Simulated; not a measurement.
# Ti2Ag: a trial structure relaxed, part 3 of 4

The task: take a trial cell of Ti2Ag to zero force and stress.

DFT PBE, scalar-relativistic, plane waves, PAW. Earlier steps stand in the parts before.

## Step 4: Spin check on a coarse mesh

Contents of input.yaml:

```yaml
crystal:
  lattice:
    - [2.9256943097, 0.0, 0.0]
    - [-1.4628471548, 2.5337255959, 0.0]
    - [0.0, 0.0, 14.1279282579]
  atoms:
    - { symbol: Ti, position: [0.3333333333, 0.6666666667, 0.5781866489], spin: 1.0 }
    - { symbol: Ti, position: [0.6666666667, 0.3333333333, 0.0781866489], spin: 1.0 }
    - { symbol: Ti, position: [0.3333333333, 0.6666666667, 0.9218133511], spin: 1.0 }
    - { symbol: Ti, position: [0.6666666667, 0.3333333333, 0.4218133511], spin: 1.0 }
    - { symbol: Ag, position: [0.3333333333, 0.6666666667, 0.25] }
    - { symbol: Ag, position: [0.6666666667, 0.3333333333, 0.75] }
basis:
  ecutwfc: 420
kpoints:
  mp_grid: { grid: [6, 6, 2] }
hamiltonian:
  xc: pbe
scf:
  occupations: { method: gaussian, width: 0.1 }
  lower_state_search: "off"
output:
  forces: true
  stress: true
  eigenvalues: true
  populations: true
magnetization:
  spin_polarized: true
```

The run is started by

```
$ dft run input.yaml --threads 1 --pin off --max-ram 2560MiB --backend cpu --events-out ev --progress --plain --runs-dir out
```

Log, cut to the lines that bear on the results:

```text
[...]
SCF converged after 18 iterations
Magnetization: 0.0000 μB (43.0000 up, 43.0000 down)
Absolute magnetization: 0.0000 μB (∫|ρ↑−ρ↓|, with the PAW one-centre terms)
Spin contamination: 0.0000 ħ² per cell (⟨S²⟩ above its minimum at these occupations)
[...]
        0.000000       0.073744       0.000000
        0.000000       0.000000       0.096113
  P = ⅓ Tr σ = 0.0812 GPa (0.812 kbar)
--- Band table (eV; the first three rows and the last of 28) ---
[...]
--- Löwdin populations: 6 sites ---
  site symbol       q [e]    m [muB]
     0     Ti     11.8873     0.0000
     1     Ti     11.8873     0.0000
     2     Ti     11.8873     0.0000
     3     Ti     11.8873     0.0000
     4     Ag     18.7843    -0.0000
     5     Ag     18.7843    -0.0000
  spilling = 0.010257 (of n_electrons = 86.000000)
```

Wall time 15 s (1 thread of Arm Neoverse V2, shared host); peak memory 0.44 GiB.

By site:

| atom | Löwdin electrons |
| --- | --- |
| Ti1 | 11.89 |
| Ti2 | 11.89 |
| Ti3 | 11.89 |
| Ti4 | 11.89 |
| Ag5 | 18.78 |
| Ag6 | 18.78 |

The Löwdin counts miss 0.88 of the 86 electrons, which the atomic orbitals do not span, so they are no charges.

The same cell is solved with trial moments on Ti. The largest site moment that stays is 0.00 μB and the cell's total 0.00 μB. The workflow keeps spin only above 0.25 μB on a site, so the next run goes without spin.

## Step 5: Final relaxation

The end of the coarse run is made exact in the group found at a tolerance of 0.06 Å and reduced to its primitive cell.

Contents of input.yaml:

```yaml
crystal:
  lattice:
    - [2.9256943097, 0.0, 0.0]
    - [-1.4628471548, 2.5337255959, 0.0]
    - [0.0, 0.0, 14.1279282579]
  atoms:
    - { symbol: Ti, position: [0.3333333333, 0.6666666667, 0.5781866489] }
    - { symbol: Ti, position: [0.6666666667, 0.3333333333, 0.0781866489] }
    - { symbol: Ti, position: [0.3333333333, 0.6666666667, 0.9218133511] }
    - { symbol: Ti, position: [0.6666666667, 0.3333333333, 0.4218133511] }
    - { symbol: Ag, position: [0.3333333333, 0.6666666667, 0.25] }
    - { symbol: Ag, position: [0.6666666667, 0.3333333333, 0.75] }
basis:
  ecutwfc: 420
kpoints:
  mp_grid: { grid: [12, 12, 4] }
hamiltonian:
  xc: pbe
scf:
  occupations: { method: gaussian, width: 0.1 }
output:
  forces: true
  stress: true
  eigenvalues: true
  write_density: true
  write_potential: true
  elf: true
  volumetric_format: npy
relax:
  adjacent_minimum: "off"
  f_tol: 0.01
  max_steps: 80
  cell: { stress_tol: 0.05 }
```

The run is started by

```
$ dft run input.yaml --threads 1 --pin off --max-ram 2560MiB --backend cpu --events-out ev --progress --plain --runs-dir out
```

Log:

```text
Warning: RAYON_NUM_THREADS=1 ignored (pool sized by the plan → 1); use --threads N
[... 9 set-up lines as earlier in the session ...]
Crystal: 6 atoms, lattice volume = 104.729 Å³
Basis set: ecut = 420 eV, 2015 PW (Γ), exchange–correlation on 40×40×192 points (8 copies of the dense FFT grid, shifted against one another)
Bands: 52, of which v1, the nominal top of the filled ones, is band 43 counted from 1 (42 counted from 0)
[... 1 set-up line as earlier in the session ...]
Space group: P63/mmc (ITA 194), of the structure as read, at distance tolerance 4.7e-5 Å
k-points: 57 of 576
[... 8 set-up lines as earlier in the session ...]
SCF iter   1: F=—  HF=-25179.470735 eV  |F-HF|=—  |Δ(HF+E_count)|=         —  Δρ=6.02e-3  dr2=1.18e-1  ethr=1.77e-3  ⟨swp⟩=4.3  Hψ=8880  notcnv=0
preconditioner: auto → Kerker (q_TF=auto, 2.640 Å⁻¹)  [metal: Δε(μ)=0.005 eV  Ē_g=4.515 eV  σ=0.100 eV  W_gap=0.03  n_scr=40 (ndim 8)  ℏωp=22.4 eV  f_vac=0.000  D(μ)=6.74/eV (n_scr^D=80)]
SCF iter   2: F=—  HF=-25179.464545 eV  |F-HF|=—  |Δ(HF+E_count)|=   6.19e-3  Δρ=3.78e-3  dr2=6.25e-2  ethr=1.37e-4  ⟨swp⟩=1.0  Hψ=3420  notcnv=0
SCF iter   3: F=—  HF=-25179.456378 eV  |F-HF|=—  |Δ(HF+E_count)|=   8.17e-3  Δρ=6.60e-4  dr2=9.67e-4  ethr=7.27e-5  ⟨swp⟩=2.0  Hψ=3323  notcnv=0
SCF iter   4: F=—  HF=-25179.456316 eV  |F-HF|=—  |Δ(HF+E_count)|=   6.21e-5  Δρ=2.39e-4  dr2=1.45e-4  ethr=1.12e-6  ⟨swp⟩=2.2  Hψ=3525  notcnv=0
SCF iter   5: F=—  HF=-25179.456296 eV  |F-HF|=—  |Δ(HF+E_count)|=   2.07e-5  Δρ=6.10e-5  dr2=8.93e-6  ethr=1.69e-7  ⟨swp⟩=2.0  Hψ=3523  notcnv=0
SCF iter   6: F=—  HF=-25179.456170 eV  |F-HF|=—  |Δ(HF+E_count)|=   1.26e-4  Δρ=2.56e-5  dr2=6.35e-7  ethr=1.04e-8  ⟨swp⟩=2.0  Hψ=3897  notcnv=0
SCF iter   7: F=-25179.456170 eV  HF=-25179.456170 eV  |F-HF|=5.25e-8  |Δ(HF+E_count)|=   1.51e-7  Δρ=8.71e-6  dr2=8.40e-8  ethr=1.16e-10  ⟨swp⟩=12.0  Hψ=18550  notcnv=0
SCF 1 converged in 7 iterations: F = -25179.456170 eV  dr2 = 8.40e-8
relax step   1: F+E_penalty+E_count = -25179.45616953 eV  Δ(F+E_penalty+E_count) = +0.000e0 eV  max|allowed force component| = 7.591e-2 eV/Å  Δτ_max = 0.0000 Å  P = +0.027 GPa  Ω = 104.729 Å³  (7 SCF iters, dr2 threshold 1.00e-7 eV, accepted)
Crystal: 6 atoms, lattice volume = 105.043 Å³
Basis set: ecut = 420 eV, 2027 PW (Γ), exchange–correlation on 40×40×192 points (8 copies of the dense FFT grid, shifted against one another)
[... 2 set-up lines as earlier in the session ...]
iter 1 solved again at ethr=6.40e-6 eV; its pass at ethr=3.10e-3 eV (dr2=5.50e-3 eV) is discarded
SCF iter   1: F=—  HF=-25179.457480 eV  |F-HF|=—  |Δ(HF+E_count)|=         —  Δρ=1.58e-3  dr2=5.52e-3  ethr=6.40e-6  ⟨swp⟩=2.2  Hψ=11328  notcnv=0
preconditioner: auto → Kerker (q_TF=auto, 2.639 Å⁻¹)  [metal: Δε(μ)=0.015 eV  Ē_g=4.445 eV  σ=0.100 eV  W_gap=0.09  n_scr=40 (ndim 8)  ℏωp=22.3 eV  f_vac=0.000  D(μ)=7.06/eV (n_scr^D=80)]
SCF iter   2: F=—  HF=-25179.456608 eV  |F-HF|=—  |Δ(HF+E_count)|=   8.72e-4  Δρ=8.35e-4  dr2=2.26e-3  ethr=6.40e-6  ⟨swp⟩=1.0  Hψ=2966  notcnv=0
SCF iter   3: F=—  HF=-25179.456121 eV  |F-HF|=—  |Δ(HF+E_count)|=   4.87e-4  Δρ=2.00e-4  dr2=1.36e-4  ethr=2.63e-6  ⟨swp⟩=2.0  Hψ=3436  notcnv=0
SCF iter   4: F=—  HF=-25179.455957 eV  |F-HF|=—  |Δ(HF+E_count)|=   1.65e-4  Δρ=6.24e-5  dr2=8.10e-6  ethr=1.58e-7  ⟨swp⟩=2.0  Hψ=4018  notcnv=0
SCF iter   5: F=—  HF=-25179.455956 eV  |F-HF|=—  |Δ(HF+E_count)|=   9.34e-7  Δρ=1.86e-5  dr2=4.53e-7  ethr=9.42e-9  ⟨swp⟩=2.0  Hψ=3916  notcnv=0
SCF iter   6: F=-25179.455956 eV  HF=-25179.455956 eV  |F-HF|=3.45e-8  |Δ(HF+E_count)|=   9.29e-8  Δρ=4.35e-6  dr2=4.39e-8  ethr=4.19e-10  ⟨swp⟩=9.4  Hψ=17234  notcnv=0
SCF 2 converged in 6 iterations: F = -25179.455956 eV  dr2 = 4.39e-8
relax step   2: F+E_penalty+E_count = -25179.45595582 eV  Δ(F+E_penalty+E_count) = +2.137e-4 eV  max|allowed force component| = 7.930e-2 eV/Å  Δτ_max = 0.0125 Å  P = -0.101 GPa  Ω = 105.043 Å³  energy of the carried Pulay correction = -6.124e-5 eV  (6 SCF iters, dr2 threshold 3.60e-7 eV, rejected (line search))
Crystal: 6 atoms, lattice volume = 104.834 Å³
iter 1 solved again at ethr=1.57e-6 eV; its pass at ethr=3.10e-3 eV (dr2=1.35e-3 eV) is discarded
SCF iter   1: F=—  HF=-25179.457665 eV  |F-HF|=—  |Δ(HF+E_count)|=         —  Δρ=8.54e-4  dr2=1.39e-3  ethr=1.57e-6  ⟨swp⟩=2.7  Hψ=11690  notcnv=0
preconditioner: auto → Kerker (q_TF=auto, 2.640 Å⁻¹)  [metal: Δε(μ)=0.012 eV  Ē_g=4.449 eV  σ=0.100 eV  W_gap=0.07  n_scr=40 (ndim 8)  ℏωp=22.4 eV  f_vac=0.000  D(μ)=7.07/eV (n_scr^D=80)]
SCF iter   2: F=—  HF=-25179.457427 eV  |F-HF|=—  |Δ(HF+E_count)|=   2.39e-4  Δρ=4.27e-4  dr2=4.98e-4  ethr=1.57e-6  ⟨swp⟩=2.0  Hψ=3184  notcnv=0
SCF iter   3: F=—  HF=-25179.457304 eV  |F-HF|=—  |Δ(HF+E_count)|=   1.22e-4  Δρ=1.27e-4  dr2=4.61e-5  ethr=5.79e-7  ⟨swp⟩=1.9  Hψ=3427  notcnv=0
SCF iter   4: F=—  HF=-25179.457167 eV  |F-HF|=—  |Δ(HF+E_count)|=   1.37e-4  Δρ=3.17e-5  dr2=1.65e-6  ethr=5.36e-8  ⟨swp⟩=2.0  Hψ=4017  notcnv=0
SCF iter   5: F=—  HF=-25179.457157 eV  |F-HF|=—  |Δ(HF+E_count)|=   1.01e-5  Δρ=8.93e-6  dr2=7.36e-8  ethr=1.92e-9  ⟨swp⟩=2.0  Hψ=4120  notcnv=0
SCF iter   6: F=—  HF=-25179.457157 eV  |F-HF|=—  |Δ(HF+E_count)|=   1.47e-8  Δρ=1.93e-6  dr2=6.14e-9  ethr=8.56e-11  ⟨swp⟩=2.1  Hψ=5030  notcnv=0
SCF iter   7: F=—  HF=-25179.457157 eV  |F-HF|=—  |Δ(HF+E_count)|=   1.15e-9  Δρ=8.40e-7  dr2=8.19e-10  ethr=7.13e-12  ⟨swp⟩=2.1  Hψ=4408  notcnv=0
SCF iter   8: F=-25179.457157 eV  HF=-25179.457157 eV  |F-HF|=2.91e-11  |Δ(HF+E_count)|=  1.31e-10  Δρ=1.30e-7  dr2=3.95e-11  ethr=1.00e-12  ⟨swp⟩=4.5  Hψ=13205  notcnv=0
SCF 3 converged in 8 iterations: F = -25179.457157 eV  dr2 = 3.95e-11
relax step   3: F+E_penalty+E_count = -25179.45715727 eV  Δ(F+E_penalty+E_count) = -9.877e-4 eV  max|allowed force component| = 1.299e-4 eV/Å  Δτ_max = 0.0061 Å  P = +0.004 GPa  Ω = 104.834 Å³  energy of the carried Pulay correction = -2.060e-5 eV  (8 SCF iters, accepted)
Initial wavefunctions: pseudopotential atomic-orbital guess (no wavefunctions were taken with the density)
iter 1 solved again at ethr=9.94e-8 eV; its pass at ethr=3.10e-3 eV (dr2=8.55e-5 eV) is discarded
SCF iter   1: F=—  HF=-25179.457316 eV  |F-HF|=—  |Δ(HF+E_count)|=         —  Δρ=3.65e-6  dr2=2.45e-9  ethr=9.94e-8  ⟨swp⟩=3.2  Hψ=16276  notcnv=0
eigensolver tolerance schedule: the retry pair's looser diagonalisation over-reported the residual by 34891.80 of it (diagonalisation noise at an unbounded share of the residual, at the tolerance the schedule requests for it); recorded, not acted on — ethr = c·dr2/N_el stays at c = 1.0e-1
preconditioner: auto → Kerker (q_TF=auto, 2.640 Å⁻¹)  [metal: Δε(μ)=0.010 eV  Ē_g=4.454 eV  σ=0.100 eV  W_gap=0.06  n_scr=40 (ndim 8)  ℏωp=22.4 eV  f_vac=0.000  D(μ)=7.08/eV (n_scr^D=80)]
SCF iter   2: F=—  HF=-25179.457184 eV  |F-HF|=—  |Δ(HF+E_count)|=   1.32e-4  Δρ=1.77e-6  dr2=5.97e-10  ethr=2.85e-12  ⟨swp⟩=3.2  Hψ=6483  notcnv=0
iter 3 did not close the SCF: its close was put off for the readings that it lacked (scf_convergence_deferred on its scf_iter line)
SCF iter   3: F=-25179.457184 eV  HF=-25179.457184 eV  |F-HF|=3.64e-11  |Δ(HF+E_count)|=  4.44e-10  Δρ=4.24e-7  dr2=4.53e-11  ethr=1.00e-12  ⟨swp⟩=2.8  Hψ=5226  notcnv=0
iter 4 did not close the SCF: its close was put off for the readings that it lacked (scf_convergence_deferred on its scf_iter line)
SCF iter   4: F=-25179.457184 eV  HF=-25179.457184 eV  |F-HF|=0.00e0  |Δ(HF+E_count)|=  5.09e-11  Δρ=8.24e-8  dr2=3.45e-12  ethr=1.00e-12  ⟨swp⟩=1.0  Hψ=2964  notcnv=0
iter 5 did not close the SCF: its close was put off for the readings that it lacked (scf_convergence_deferred on its scf_iter line)
SCF iter   5: F=-25179.457184 eV  HF=-25179.457184 eV  |F-HF|=0.00e0  |Δ(HF+E_count)|=    0.00e0  Δρ=3.19e-8  dr2=1.24e-12  ethr=1.00e-12  ⟨swp⟩=1.0  Hψ=2964  notcnv=0
iter 6 did not close the SCF: its close was put off for the readings that it lacked (scf_convergence_deferred on its scf_iter line)
SCF iter   6: F=-25179.457184 eV  HF=-25179.457184 eV  |F-HF|=0.00e0  |Δ(HF+E_count)|=    0.00e0  Δρ=8.24e-9  dr2=1.38e-13  ethr=1.00e-12  ⟨swp⟩=1.0  Hψ=2964  notcnv=0
SCF iter   7: F=-25179.457184 eV  HF=-25179.457184 eV  |F-HF|=3.64e-12  |Δ(HF+E_count)|=  7.28e-12  Δρ=1.96e-9  dr2=1.07e-14  ethr=1.00e-12  ⟨swp⟩=2.9  Hψ=8945  notcnv=0
SCF 4 converged in 7 iterations: F = -25179.457184 eV  dr2 = 1.07e-14
relax step   4: F+E_penalty+E_count = -25179.45718372 eV  Δ(F+E_penalty+E_count) = -2.645e-5 eV  max|allowed force component| = 1.349e-4 eV/Å  Δτ_max = 0.0000 Å  P = +0.004 GPa  Ω = 104.834 Å³  stress off target by 5.78e-3 GPa  SCF on the basis re-selected at this cell (its energy is not comparable with the rows above)  (7 SCF iters)
basis re-selected at this cell: Δ(F+E_penalty+E_count) = -2.645e-5 eV, ΔP = -0.000 GPa vs the last step (what re-selecting the basis moved, of the pressure what is left beyond the Pulay correction that the steps carried, after the strain that the cell walked since its last selection, with what the two solves' SCF thresholds leave and, on support functions, any second-order correction that the steps lacked; it is no measure of the basis error at this ecutwfc). This SCF's stress stands 5.78e-3 GPa from its target on what of the cell is left free (relax.cell.stress_tol is 5.00e-2 GPa) and its largest allowed force component is 1.35e-4 eV/Å (relax.f_tol is 1.00e-2 eV/Å): within both
SCF converged after 7 iterations
Free energy (F): -25179.457184 eV
Harris-Foulkes:  -25179.457184 eV  (|F-HF|=3.64e-12)
Internal energy: -25179.421791 eV  (E = F + TS)
E sigma→0 (E₀):  -25179.439487 eV
Entropy (-TS):   -0.035393 eV (-5.899 meV/atom)
Fermi energy:    14.521922 eV
--- Per-component energies (eV) ---
  E_band       = -1160.440166
  E_kinetic    = 2142.172109
  E_local      = -8464.762266  (includes V_loc(G=0)·N_el)
  E_nonlocal   = 190.125275
  E_hartree    = 3716.288643
  E_xc         = -760.108850
  E_vxc        = -958.259793  (∫ρ·V_xc dr)
  E_paw        = -11991.661325  (= ΣΔE_a)
  E_vpaw       = -1502.293844  (= ΣTr[D̂ρ^β])
  E_aug_tail   = 0.001074  (compensation charges beyond the density's cutoff)
  E_ewald      = -10011.476451
  E_smearing   = -0.035393  (= −TS)
  E_closure    = 0.000000  (closes the sum)
  Σ components = -25179.457184   (vs F -25179.457184, Δ=0.00e0)
--- Forces (eV/Å), atoms counted from 1 ---
  atom   1  Ti     0.00000000    -0.00000000    -0.00013491
  atom   2  Ti     0.00000000     0.00000000    -0.00013491
  atom   3  Ti     0.00000000    -0.00000000     0.00013491
  atom   4  Ti     0.00000000     0.00000000     0.00013491
  atom   5  Ag    -0.00000000    -0.00000000     0.00000000
  atom   6  Ag     0.00000000     0.00000000    -0.00000000
  max |Σ_I F_I| component: 3.70e-17 eV/Å
--- Stress (GPa, compression-positive) ---
        0.005776       0.000000      -0.000000
        0.000000       0.005776       0.000000
       -0.000000       0.000000       0.001026
  P = ⅓ Tr σ = 0.0042 GPa (0.042 kbar)
--- Band table (eV; the first three rows and the last of 57) ---
  k-point 0: bands = ["-77.7139", "-77.7139", "-42.3228", "-42.3215", "-42.2186", "-42.2171", "-41.2247", "-41.2245", "-41.0880", "-41.0880", "-41.0880", "-41.0880", "-18.8123", "-18.8100", "-18.3449", "-18.3425", "-18.2852", "-18.2852", "-18.2852", "-18.2852", "-18.2079", "-18.2079", "-18.2079", "-18.2079", "7.6230", "7.9609", "8.7340", "9.1225", "9.1324", "9.8022", "9.8022", "9.8036", "9.8036", "10.5979", "10.5979", "10.6011", "10.6011", "10.9438", "11.5339", "12.4994", "13.9202", "14.5258", "15.2291", "15.2291", "15.2908", "15.2908", "15.3683", "15.4130", "15.4130", "15.4171", "15.4176", "15.4176"]
  k-point 1: bands = ["-77.7139", "-77.7139", "-42.3226", "-42.3217", "-42.2184", "-42.2173", "-41.2246", "-41.2245", "-41.0880", "-41.0880", "-41.0880", "-41.0880", "-18.8120", "-18.8104", "-18.3446", "-18.3428", "-18.2852", "-18.2852", "-18.2852", "-18.2852", "-18.2079", "-18.2079", "-18.2079", "-18.2079", "7.6639", "7.9008", "8.7448", "8.8947", "9.5119", "9.8024", "9.8024", "9.8034", "9.8034", "10.5664", "10.5984", "10.5984", "10.6006", "10.6006", "11.8515", "12.4331", "13.9951", "14.4263", "15.2374", "15.2374", "15.2808", "15.2808", "15.3702", "15.4016", "15.4141", "15.4141", "15.4176", "15.4176"]
  k-point 2: bands = ["-77.7139", "-77.7139", "-42.3221", "-42.3221", "-42.2178", "-42.2178", "-41.2246", "-41.2246", "-41.0880", "-41.0880", "-41.0880", "-41.0880", "-18.8112", "-18.8112", "-18.3437", "-18.3437", "-18.2852", "-18.2852", "-18.2852", "-18.2852", "-18.2079", "-18.2079", "-18.2079", "-18.2079", "7.7728", "7.7728", "8.7868", "8.7868", "9.8029", "9.8029", "9.8029", "9.8029", "10.0132", "10.0132", "10.5995", "10.5995", "10.5995", "10.5995", "12.2194", "12.2194", "14.1979", "14.1979", "15.2583", "15.2583", "15.2583", "15.2583", "15.3799", "15.3799", "15.4164", "15.4164", "15.4164", "15.4164"]
  k-point 56: bands = ["-77.7033", "-77.7033", "-42.1842", "-42.1842", "-42.1839", "-42.1839", "-41.2119", "-41.2119", "-41.1629", "-41.1629", "-41.1626", "-41.1626", "-18.6949", "-18.6949", "-18.6944", "-18.6944", "-18.6652", "-18.6652", "-18.4959", "-18.4959", "-18.3836", "-18.3836", "-18.3832", "-18.3832", "9.4294", "9.4294", "9.4958", "9.4958", "9.7300", "9.7300", "9.8312", "9.8312", "9.9432", "9.9432", "12.9977", "12.9977", "13.6299", "13.6299", "13.7358", "13.7358", "14.3493", "14.3493", "14.3981", "14.3981", "14.6557", "14.6557", "15.0641", "15.0641", "16.6911", "16.6911", "16.7994", "16.7994"]
--- Relaxed structure (3 steps of the walk, 2 accepted, 1 SCFs on fresh bases) ---
  F+E_penalty+E_count = -25179.45718372 eV   max|allowed force component| = 1.349e-4 eV/Å   (the final SCF, on the basis selected at the relaxed cell)
  cell:  # Å, volume = 104.8344 Å³
    - [2.9247567955370206, -2.8858272299648974e-11, 0.0]
    - [-1.4623783977435183, 2.532913684840658, 0.0]
    - [0.0, 0.0, 14.151213157492874]
  atoms:
    - { symbol: Ti, position: [0.3333333333333333, 0.6666666666666665, 0.57775770052745] }
    - { symbol: Ti, position: [0.6666666666666667, 0.3333333333333333, 0.0777577005274499] }
    - { symbol: Ti, position: [0.3333333333333333, 0.6666666666666665, 0.9222422994725501] }
    - { symbol: Ti, position: [0.6666666666666667, 0.3333333333333333, 0.42224229947255015] }
    - { symbol: Ag, position: [0.3333333333333333, 0.6666666666666665, 0.25] }
    - { symbol: Ag, position: [0.6666666666666667, 0.3333333333333333, 0.75] }
```

Run time: 60 s. Hardware: 1 thread of Arm Neoverse V2, shared host; peak memory 0.53 GiB.

The steps of the relaxation:

| step | energy from step 1 (eV/cell) | largest force component (eV/Å) | pressure (GPa) | volume (Å³) |
| --- | --- | --- | --- | --- |
| 1 | 0.0000 | 0.0759 | 0.03 | 104.73 |
| 2 | 0.0002 | 0.0793 | -0.10 | 105.04 |
| 3 | -0.0010 | 0.0001 | 0.00 | 104.83 |
| 4 | -0.0010 | 0.0001 | 0.00 | 104.83 |

Step 1 is the start. Step 4 repeats the geometry before it on a plane-wave basis chosen anew for that cell, so its energy need not be comparable with the rows above. Step 2 was tried and not accepted.

|  | before | after | change |
| --- | --- | --- | --- |
| a (Å) | 2.926 | 2.925 | 0.0 % |
| b (Å) | 2.926 | 2.925 | 0.0 % |
| c (Å) | 14.128 | 14.151 | +0.2 % |
| volume (Å³/atom) | 17.45 | 17.47 | +0.1 % |
| shortest distance (Å) | 2.781 | 2.774 | -0.3 % |
| space group (0.01 Å) | P6_3/mmc | P6_3/mmc | same |

Forces and stress were held to the start's 24 operations: a distortion of lower symmetry was not tested.

Density in a lattice plane of the grid's cell (edges 2.92 and 14.15 Å, at 0.333 of the third edge), which holds Ti and Ag.

Ten even steps from ' ' (0.14 e/Å³) to '@' (20.54 e/Å³):
```
            
            
            
        ..  
      ==@@==
        ..  
            
            
            
            
      ..--..
      ..==..
            
            
            
            
            
      ..==..
      ..--..
            
```
Columns run along the first of these edges and rows up along the second, over one cell in 6 and 20 even steps from the bottom left corner. Atoms in the plane (fractional): Ti at (0.67, 0.08), Ti at (0.67, 0.42), Ag at (0.67, 0.75).

ELF in the same plane.

Values, 12 rows by 6 columns:
```
0.16 0.33 0.16 0.32 0.65 0.32
0.27 0.23 0.27 0.26 0.24 0.26
0.27 0.17 0.27 0.62 0.86 0.62
0.26 0.22 0.26 0.26 0.24 0.26
0.16 0.32 0.16 0.32 0.65 0.32
0.29 0.34 0.29 0.23 0.24 0.23
0.16 0.22 0.16 0.58 0.03 0.58
0.26 0.28 0.26 0.15 0.10 0.15
0.27 0.36 0.27 0.19 0.20 0.19
0.27 0.28 0.27 0.15 0.10 0.15
0.16 0.22 0.16 0.57 0.00 0.58
0.30 0.35 0.30 0.21 0.19 0.21
```
Columns run along the first of these edges and rows up along the second, over one cell in 6 and 12 even steps from the bottom left corner. Atoms in the plane (fractional): Ti at (0.67, 0.08), Ti at (0.67, 0.42), Ag at (0.67, 0.75).

Both are smooth fields of the valence electrons: close to the nuclei they are not physical.

The highest ELF values outside the cores: 0.79 between the atoms, 1.7 Å from Ti.

## Step 6: Changed: symmetry.detect false, mp_grid.grid [10, 10, 3]

Contents of input.yaml:

```yaml
crystal:
  lattice:
    - [2.9247567955, 0.0, 0.0]
    - [-1.4623783977, 2.5329136848, 0.0]
    - [0.0, 0.0, 14.1512131575]
  atoms:
    - { symbol: Ti, position: [0.3333333333, 0.6666666667, 0.5777577005] }
    - { symbol: Ti, position: [0.6666666667, 0.3333333333, 0.0777577005] }
    - { symbol: Ti, position: [0.3333333333, 0.6666666667, 0.9222422995] }
    - { symbol: Ti, position: [0.6666666667, 0.3333333333, 0.4222422995] }
    - { symbol: Ag, position: [0.3333333333, 0.6666666667, 0.25] }
    - { symbol: Ag, position: [0.6666666667, 0.3333333333, 0.75] }
  symmetry: { detect: false }
basis:
  ecutwfc: 420
kpoints:
  mp_grid: { grid: [10, 10, 3] }
hamiltonian:
  xc: pbe
scf:
  occupations: { method: gaussian, width: 0.1 }
output:
  forces: true
  eigenvalues: true
  stress: true
```

The run is started by

```
$ dft run input.yaml --threads 1 --pin off --max-ram 2560MiB --backend cpu --events-out ev --progress --plain --runs-dir out
```

Log, cut to the lines that bear on the results:

```text
Warning: RAYON_NUM_THREADS=1 ignored (pool sized by the plan → 1); use --threads N
[...]
[... 4 set-up lines as earlier in the session ...]
[...]
Crystal: 6 atoms, lattice volume = 104.834 Å³
[...]
  atom   3  Ti     0.00000009     0.00000004     0.00335261
  atom   4  Ti    -0.00000002     0.00000003     0.00335141
  atom   5  Ag     0.00000005     0.00000005     0.00000061
  atom   6  Ag    -0.00000023    -0.00000005    -0.00000067
[...]
--- Stress (GPa, compression-positive) ---
       -0.014372       0.000000      -0.000000
        0.000000      -0.014372      -0.000000
       -0.000000      -0.000000       0.088177
  P = ⅓ Tr σ = 0.0198 GPa (0.198 kbar)
--- Band table (eV; the first three rows and the last of 152) ---
[...]
```

Run time: 49 s. Hardware: 1 thread of Arm Neoverse V2, shared host; peak memory 0.75 GiB.

| run | ending | energy change | pressure (GPa) | gap (eV) | force (eV/Å) | cycles | time |
| --- | --- | --- | --- | --- | --- | --- | --- |
| step 5 | converged | 0 | 0.0 | 0.00 | 0.00 | - | 60 s |
| variant | converged | 0.0 meV/atom | 0.0 | 0.00 | 0.00 | 7 | 49 s |

Changing the use of symmetry and k-point mesh leaves the energy as it was (0.0 meV/atom).

(Part 3 of 4 ends here.)
